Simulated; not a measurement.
# FeCO3: properties at the relaxed cell, part 2 of 3

This session takes FeCO3 and sets out to see whether it has a gap, which orbitals make up the states near it and how charge is shared, get the carriers' masses and compare with the cell as listed.

DFT PBE+U, scalar-relativistic, plane waves, PAW.

**4. Levels beside the edges**

File input.yaml:

```yaml
crystal:
  lattice:
    - [2.4113793259, 1.392210503, 5.115135815]
    - [-2.4113793259, 1.392210503, 5.115135815]
    - [0.0, -2.7844210058, 5.1151358151]
  atoms:
    - { symbol: Fe, position: [0.0, 0.0, 0.0], spin: 3.9 }
    - { symbol: Fe, position: [0.5, 0.5, 0.5], spin: 3.9 }
    - { symbol: C, position: [0.25, 0.25, 0.25] }
    - { symbol: C, position: [0.75, 0.75, 0.75] }
    - { symbol: O, position: [0.5182915879, 0.9817084121, 0.25] }
    - { symbol: O, position: [0.25, 0.5182915879, 0.9817084121] }
    - { symbol: O, position: [0.9817084121, 0.25, 0.5182915879] }
    - { symbol: O, position: [0.4817084121, 0.0182915879, 0.75] }
    - { symbol: O, position: [0.75, 0.4817084121, 0.0182915879] }
    - { symbol: O, position: [0.0182915879, 0.75, 0.4817084121] }
basis:
  ecutwfc: 420
kpoints:
  mp_grid: { grid: [6, 6, 6] }
hamiltonian:
  xc: pbe
  hubbard: { sites: [{ species: Fe, l: d, u_eff: 5.3 }] }
scf:
  occupations: { method: gaussian, width: 0.02 }
output:
  forces: false
  stress: false
  eigenvalues: true
  populations: true
  eigenstates:
    kpoints:
      - [0.5, 0.0, 0.5]
      - [0.507675659, -0.007675659, 0.5]
      - [0.492324341, 0.007675659, 0.5]
      - [0.504431544, 0.004431544, 0.491136913]
      - [0.495568456, -0.004431544, 0.508863087]
      - [0.516281983, 0.016281983, 0.516281983]
      - [0.483718017, -0.016281983, 0.483718017]
      - [0.508561085, -0.002293936, 0.493732851]
      - [0.491438915, 0.002293936, 0.506267149]
      - [0.516940611, 0.00608559, 0.511513101]
      - [0.483059389, -0.00608559, 0.488486899]
      - [0.514646675, 0.014646675, 0.505245951]
      - [0.485353325, -0.014646675, 0.494754049]
      - [0.516390504, 0.007527417, 0.504283301]
      - [0.483609496, -0.007527417, 0.495716699]
      - [0.458333, 0.453125, 0.453125]
      - [0.466008659, 0.445449341, 0.453125]
      - [0.450657341, 0.460800659, 0.453125]
      - [0.462764544, 0.457556544, 0.444261913]
      - [0.453901456, 0.448693456, 0.461988087]
      - [0.474614983, 0.469406983, 0.469406983]
      - [0.442051017, 0.436843017, 0.436843017]
      - [0.466894085, 0.450831064, 0.446857851]
      - [0.449771915, 0.455418936, 0.459392149]
      - [0.475273611, 0.45921059, 0.464638101]
      - [0.441392389, 0.44703941, 0.441611899]
      - [0.472979675, 0.467771675, 0.458370951]
      - [0.443686325, 0.438478325, 0.447879049]
      - [0.474723504, 0.460652417, 0.457408301]
      - [0.441942496, 0.445597583, 0.448841699]
    e_range: [-5.220377, 5.220377]
magnetization:
  spin_polarized: true
checkpoint:
  read: start.run
  write: ck
  compress: false
  write_wavefunctions: false
  write_every: 100000
```

Run with:

```bash
$ dft run input.yaml --threads 2 --pin off --max-ram 5120MiB --backend cpu --events-out ev --progress --plain --runs-dir out
```

Output:

```text
Warning: checkpoint.read: basis.xc_grid differs: saved 2, current 1 (points along each axis for each point of the dense box; where the key is left out runs that use forces, runs that use the stress, dielectric runs by a finite field, finite-displacement phonons, runs of phonons.displacement_patterns under a GGA or a meta-GGA, phonons by method: dfpt, dielectric runs by the response, runs on support functions, runs on PAW files under a meta-GGA or a hybrid on one, runs at kind: all_electron or under a hybrid on a GGA, runs under a text's formulas of a gradient, and runs on PAW files that evaluate rPW86 or Becke's exchange or LYP's correlation can take a finer level, which can go by the root key accuracy; a number is taken as typed: the saved number, typed, holds this deck to the state's level, where the deck is accepted there); the SCF iterates at this deck's level from the saved density; a trajectory continued from that state goes on on another energy surface; basis.xc_grid: 2, typed and accepted, keeps it on the saved one
checkpoint.read: the saved state is not known to keep all of this run's symmetry; the run is made under 4 of its 12 symmetry operations, on 68 k-points of its mesh in the place of 32
Warning: RAYON_NUM_THREADS=2 ignored (pool sized by the plan → 2); use --threads N
Fe: projections on atomic orbitals take those of the free atom [Ne] 3s2 3p6 3d6 4s2, of charge +0.00 (hamiltonian.pseudopotentials.projection_atoms); the dataset's partial waves leave at most 1.1e-6 of an orbital's norm unspanned inside its sphere
C: projections on atomic orbitals take those of the free atom [He] 2s2 2p2, of charge +0.00 (hamiltonian.pseudopotentials.projection_atoms); the dataset's partial waves leave at most 3.7e-9 of an orbital's norm unspanned inside its sphere
O: projections on atomic orbitals take those of the free atom [He] 2s2 2p4, of charge +0.00 (hamiltonian.pseudopotentials.projection_atoms); the dataset's partial waves leave at most 1.9e-8 of an orbital's norm unspanned inside its sphere
Engine: dft, x86_64-unknown-linux-gnu
Pseudopotentials: kind: paw
Pseudopotential: Fe, paw, valence charge 16, recommended cutoff 420 eV (normal), Fe.paw
Pseudopotential: C, paw, valence charge 4, recommended cutoff 420 eV (normal), C.paw
Pseudopotential: O, paw, valence charge 6, recommended cutoff 420 eV (normal), O.paw
Functional definition: PBE
  parameter kappa = 0.804
  parameter beta = 0.06672455060314922
  exchange = pbe_x(kappa = kappa, mu = beta*pi^2/3)
  correlation = pbe_c(beta = beta)
Crystal: 10 atoms, lattice volume = 103.034 Å³
Basis set: ecut = 420 eV, 1979 PW (Γ)
Bands: 52, of which v1, the nominal top of the filled ones, is band 38 counted from 1 (37 counted from 0)
Symmetry: 4 space group operations
k-points: 68 of 216
Non-local potential: Fe, projectors of the file, l = 0: 3, l = 1: 2, l = 2: 3, l = 3: 1
Non-local potential: C, projectors of the file, l = 0: 2, l = 1: 2, l = 2: 1
Non-local potential: O, projectors of the file, l = 0: 2, l = 1: 2, l = 2: 1
PAW form: soft (Blöchl's): semilocal exchange-correlation on the pseudo side does not see the compensation charge
PAW one-centre angular grid: Fe, 590 points (default); XC on 64 Gauss nodes
PAW one-centre angular grid: C, 110 points (default); XC on 64 Gauss nodes
PAW one-centre angular grid: O, 110 points (default); XC on 64 Gauss nodes
Initial density: read from a saved state, or passed on in memory by an earlier SCF of this step, an earlier step, the calling program or the single point that the run made first
Starting moments: Σ|m| = 7.8 μB on 2 of 10 sites; this step starts from the density that it was given
Initial wavefunctions: pseudopotential atomic-orbital guess
Functional: x = pbe(κ = 0.804, μ = 0.2195149727645171), c = pbe(β = 0.06672455060314922)
iter 1 solved again at ethr=7.15e-8 eV; its pass at ethr=3.10e-3 eV (dr2=5.43e-5 eV) is discarded
SCF iter   1: F=—  HF=-12862.839297 eV  |F-HF|=—  |Δ(HF+E_count)|=         —  Δρ=2.29e-6 (↑2.29e-6 ↓1.57e-6)  dr2=4.37e-9  dr2_m=1.30e-9  M=8.000 μB ∫|m|=8.011 μB  β_m=0.30  ethr=7.15e-8  ⟨swp⟩=3.9  Hψ=49530  notcnv=0
eigensolver tolerance schedule: the retry pair's looser diagonalisation over-reported the residual by 12424.30 of it (diagonalisation noise at 0.40 of the residual, at the tolerance the schedule requests for it); recorded, not acted on — ethr = c·dr2/N_el stays at c = 1.0e-1
preconditioner: auto → Resta (q_TF=auto, 2.593 Å⁻¹)  ε∞=4.5  [insulator: Δε(μ)=3.726 eV  Ē_g=15.171 eV  σ=0.020 eV  W_gap=1.00  n_scr=28 (ndim 8)  ℏωp=28.3 eV  f_vac=0.029  D(μ)=0.00/eV (n_scr^D=0)  ε∞_Penn≈4.5]
spin=Collinear: Resta preconditioning applied to the charge; magnetization (m = ρ↑ − ρ↓) channel mixes plain (no charge-response kernel on spin).
SCF iter   2: F=-12862.839297 eV  HF=-12862.839297 eV  |F-HF|=7.17e-10  |Δ(HF+E_count)|=   3.69e-8  Δρ=1.53e-6 (↑1.53e-6 ↓1.13e-6)  dr2=2.28e-9  dr2_m=7.94e-10  M=8.000 μB ∫|m|=8.011 μB  ethr=5.75e-12  ⟨swp⟩=7.7  Hψ=23844  notcnv=0
SCF 1 converged in 2 iterations: F = -12862.839297 eV  dr2 = 2.28e-9
Symmetry: 2 space group operations
k-points: 112 of 216
Initial wavefunctions: those read from a saved state, or passed on in memory by an earlier step or the calling program
iter 1 solved again at ethr=2.99e-12 eV; its pass at ethr=1.32e-6 eV (dr2=2.27e-9 eV) is discarded
SCF iter   1: F=—  HF=-12862.839297 eV  |F-HF|=—  |Δ(HF+E_count)|=         —  Δρ=1.53e-6 (↑1.53e-6 ↓1.13e-6)  dr2=2.27e-9  dr2_m=7.95e-10  M=8.000 μB ∫|m|=8.011 μB  ethr=2.99e-12  ⟨swp⟩=1.0  Hψ=46695  notcnv=0
spin=Collinear: Resta preconditioning applied to the charge; magnetization (m = ρ↑ − ρ↓) channel mixes plain (no charge-response kernel on spin).
SCF iter   2: F=—  HF=-12862.839294 eV  |F-HF|=—  |Δ(HF+E_count)|=   2.65e-6  Δρ=2.74e-5 (↑1.78e-5 ↓2.74e-5)  dr2=8.69e-7  dr2_m=6.35e-8  M=8.000 μB ∫|m|=8.011 μB  ethr=1.32e-6  ⟨swp⟩=1.0  Hψ=31578  notcnv=0
SCF iter   3: F=-12862.839297 eV  HF=-12862.839297 eV  |F-HF|=2.92e-9  |Δ(HF+E_count)|=   2.75e-6  Δρ=2.64e-6 (↑2.64e-6 ↓1.64e-6)  dr2=5.23e-9  dr2_m=1.16e-9  M=8.000 μB ∫|m|=8.011 μB  ethr=1.32e-10  ⟨swp⟩=1.8  Hψ=33201  notcnv=0
an SCF along what the orbitals of the run's state read of its open shells (or to have them read: on a GPU, or by another smearing), with 10 of the crystal's symmetry operations given up (112 k-points in place of 32), reached no lower state that the run goes on to. This is no proof of a minimum
NSCF: frozen V_eff on 30 k-points
SCF converged after 2 iterations
Magnetization: 8.0000 μB (42.0000 up, 34.0000 down)
Absolute magnetization: 8.0108 μB (∫|ρ↑−ρ↓|, with the PAW one-centre terms)
Spin contamination: 0.0102 ħ² per cell (⟨S²⟩ above its minimum at these occupations)
Per-site moments (μB) at R_I (Å): [(3.5466066611002, 0.9058377963141742), (3.5466066611002, 0.9058377963141744), (0.008240150910070463, 0.533736050410606), (0.008240150910070554, 0.5337360504106061), (0.02915184624964732, 0.533736050410606), (0.02847580475325491, 0.5337360504106061), (0.02915184624964733, 0.533736050410606), (0.029151846249647395, 0.5337360504106061), (0.028475804753254955, 0.5337360504106061), (0.02915184624964741, 0.5337360504106062)]
Free energy (F): -12862.839297 eV
Harris-Foulkes:  -12862.839297 eV  (|F-HF|=7.17e-10)
Internal energy: -12862.839297 eV  (E = F + TS)
E sigma→0 (E₀):  -12862.839297 eV
Fermi energy:    8.768933 eV
--- Per-component energies (eV) ---
  E_band       = -901.390381
  E_kinetic    = 1905.433100
  E_local      = -8154.405002  (includes V_loc(G=0)·N_el)
  E_nonlocal   = 811.190689
  E_hartree    = 3190.167672
  E_xc         = -759.794069
  E_vxc        = -967.605677  (∫ρ·V_xc dr)
  E_hubbard    = 1.065897  (on-site DFT+U / exact-exchange correction)
  E_vhub       = -30.589378  (the Hubbard potential's part of the band-sum identity)
  E_paw        = -3894.602745  (= ΣΔE_a)
  E_vpaw       = -845.766812  (= ΣTr[D̂ρ^β])
  E_aug_tail   = 0.016982  (compensation charges beyond the density's cutoff)
  E_ewald      = -5961.911821
  E_smearing   = -0.000000  (= −TS)
  E_closure    = -0.000000  (closes the sum)
  Σ components = -12862.839297   (vs F -12862.839297, Δ=0.00e0)
--- Band table (eV; the first three rows and the last of 136) ---
  k-point 0 ↑: bands = ["-81.5887", "-81.5885", "-48.7701", "-48.7686", "-47.0658", "-47.0649", "-47.0332", "-47.0328", "-15.6926", "-15.2627", "-12.4609", "-12.4078", "-12.2378", "-12.1877", "-2.3249", "-2.0177", "-0.9240", "-0.8694", "-0.7981", "-0.2341", "-0.1906", "0.8666", "1.1318", "1.5824", "1.6683", "1.8496", "1.9106", "1.9997", "2.7424", "3.0329", "3.7310", "4.0458", "4.1157", "4.1489", "4.6260", "4.9697", "5.0257", "5.2629", "5.5179", "5.5522", "6.1681", "6.3423", "10.9219", "11.5982", "11.6041", "15.3936", "16.8053", "17.5388", "17.5975", "18.0971", "18.2240", "18.4377"]
  k-point 1 ↑: bands = ["-81.5887", "-81.5886", "-48.7700", "-48.7687", "-47.0658", "-47.0650", "-47.0332", "-47.0328", "-15.6447", "-15.2818", "-12.4554", "-12.4061", "-12.2795", "-12.2347", "-2.1925", "-2.0590", "-0.8351", "-0.7501", "-0.6315", "-0.3039", "-0.1555", "0.7918", "1.1117", "1.3596", "1.8160", "1.8953", "1.9889", "2.0704", "2.8045", "3.0626", "3.5235", "3.7912", "3.8877", "4.0088", "4.7918", "4.8127", "5.0445", "5.2223", "5.5295", "5.5674", "6.0543", "6.4018", "11.3512", "11.6180", "11.7986", "15.7274", "16.1194", "16.8242", "17.6149", "17.8735", "18.0270", "18.5294"]
  k-point 2 ↑: bands = ["-81.5887", "-81.5886", "-48.7697", "-48.7690", "-47.0656", "-47.0652", "-47.0332", "-47.0330", "-15.5312", "-15.3328", "-12.4484", "-12.4026", "-12.3808", "-12.3107", "-2.0317", "-1.9828", "-0.7505", "-0.5413", "-0.2821", "-0.2117", "-0.1183", "0.5845", "1.2594", "1.3439", "1.7532", "1.8769", "2.0226", "2.2047", "2.6208", "2.8726", "3.4008", "3.4928", "3.6074", "3.7470", "4.4381", "4.5623", "4.9219", "5.5043", "5.5743", "5.7185", "6.0231", "6.5391", "11.7153", "11.8951", "12.5292", "14.8845", "16.1102", "16.4816", "16.8286", "17.5227", "17.9620", "17.9787"]
  k-point 67 ↓: bands = ["-77.2471", "-77.2471", "-43.7879", "-43.7879", "-43.1933", "-43.1933", "-43.1705", "-43.1705", "-15.4215", "-15.4215", "-12.2468", "-12.2468", "-12.1969", "-12.1969", "-2.1818", "-2.1818", "-0.0298", "-0.0298", "0.0147", "0.0147", "0.7366", "0.7366", "3.8562", "3.8562", "4.0839", "4.0839", "4.9073", "4.9073", "4.9864", "4.9864", "5.0799", "5.0799", "6.0506", "6.0506", "10.6319", "10.6319", "11.1674", "11.1674", "11.7457", "11.7457", "11.9285", "11.9285", "12.6858", "12.6858", "13.8924", "13.8924", "18.0316", "18.0316", "18.2892", "18.2892", "18.3177", "18.3177"]
Occupation matrices written to <dir>
--- Löwdin populations: 10 sites ---
  site symbol       q [e]    m [muB]
     0     Fe     14.6280     3.7977
     1     Fe     14.6280     3.7977
     2      C      3.2791     0.0157
     3      C      3.2791     0.0157
     4      O      6.6068     0.0588
     5      O      6.5999     0.0555
     6      O      6.6068     0.0588
     7      O      6.6068     0.0588
     8      O      6.5999     0.0555
     9      O      6.6068     0.0588
  spilling = 0.007353 (of n_electrons = 76.000000)
```

Run time: 2.4 min. Hardware: 2 threads of Intel Xeon Platinum 8259CL at 2.50GHz (Skylake/Cascade Lake), shared host; peak memory 3.1 GiB.

The search puts the valence top at k = (0.500, 0.000, 0.500) and the conduction bottom at (0.458, 0.453, 0.453), 3.72 eV apart.

Curvature masses (electron masses; step 0.02 1/Å; n/a where the band is flat or the point is no extremum):

```
 carrier   band     x     y     z  [110]  [101]  [011]  [111]
    hole  42 up  1.10  1.85  2.72   3.13   2.42   1.84   3.86
electron  35 dn  2.00  1.98  2.03   2.03   2.12   2.04   2.14
electron  36 dn   n/a   n/a   n/a    n/a    n/a    n/a    n/a
```

(Part 2 of 3 ends here.)
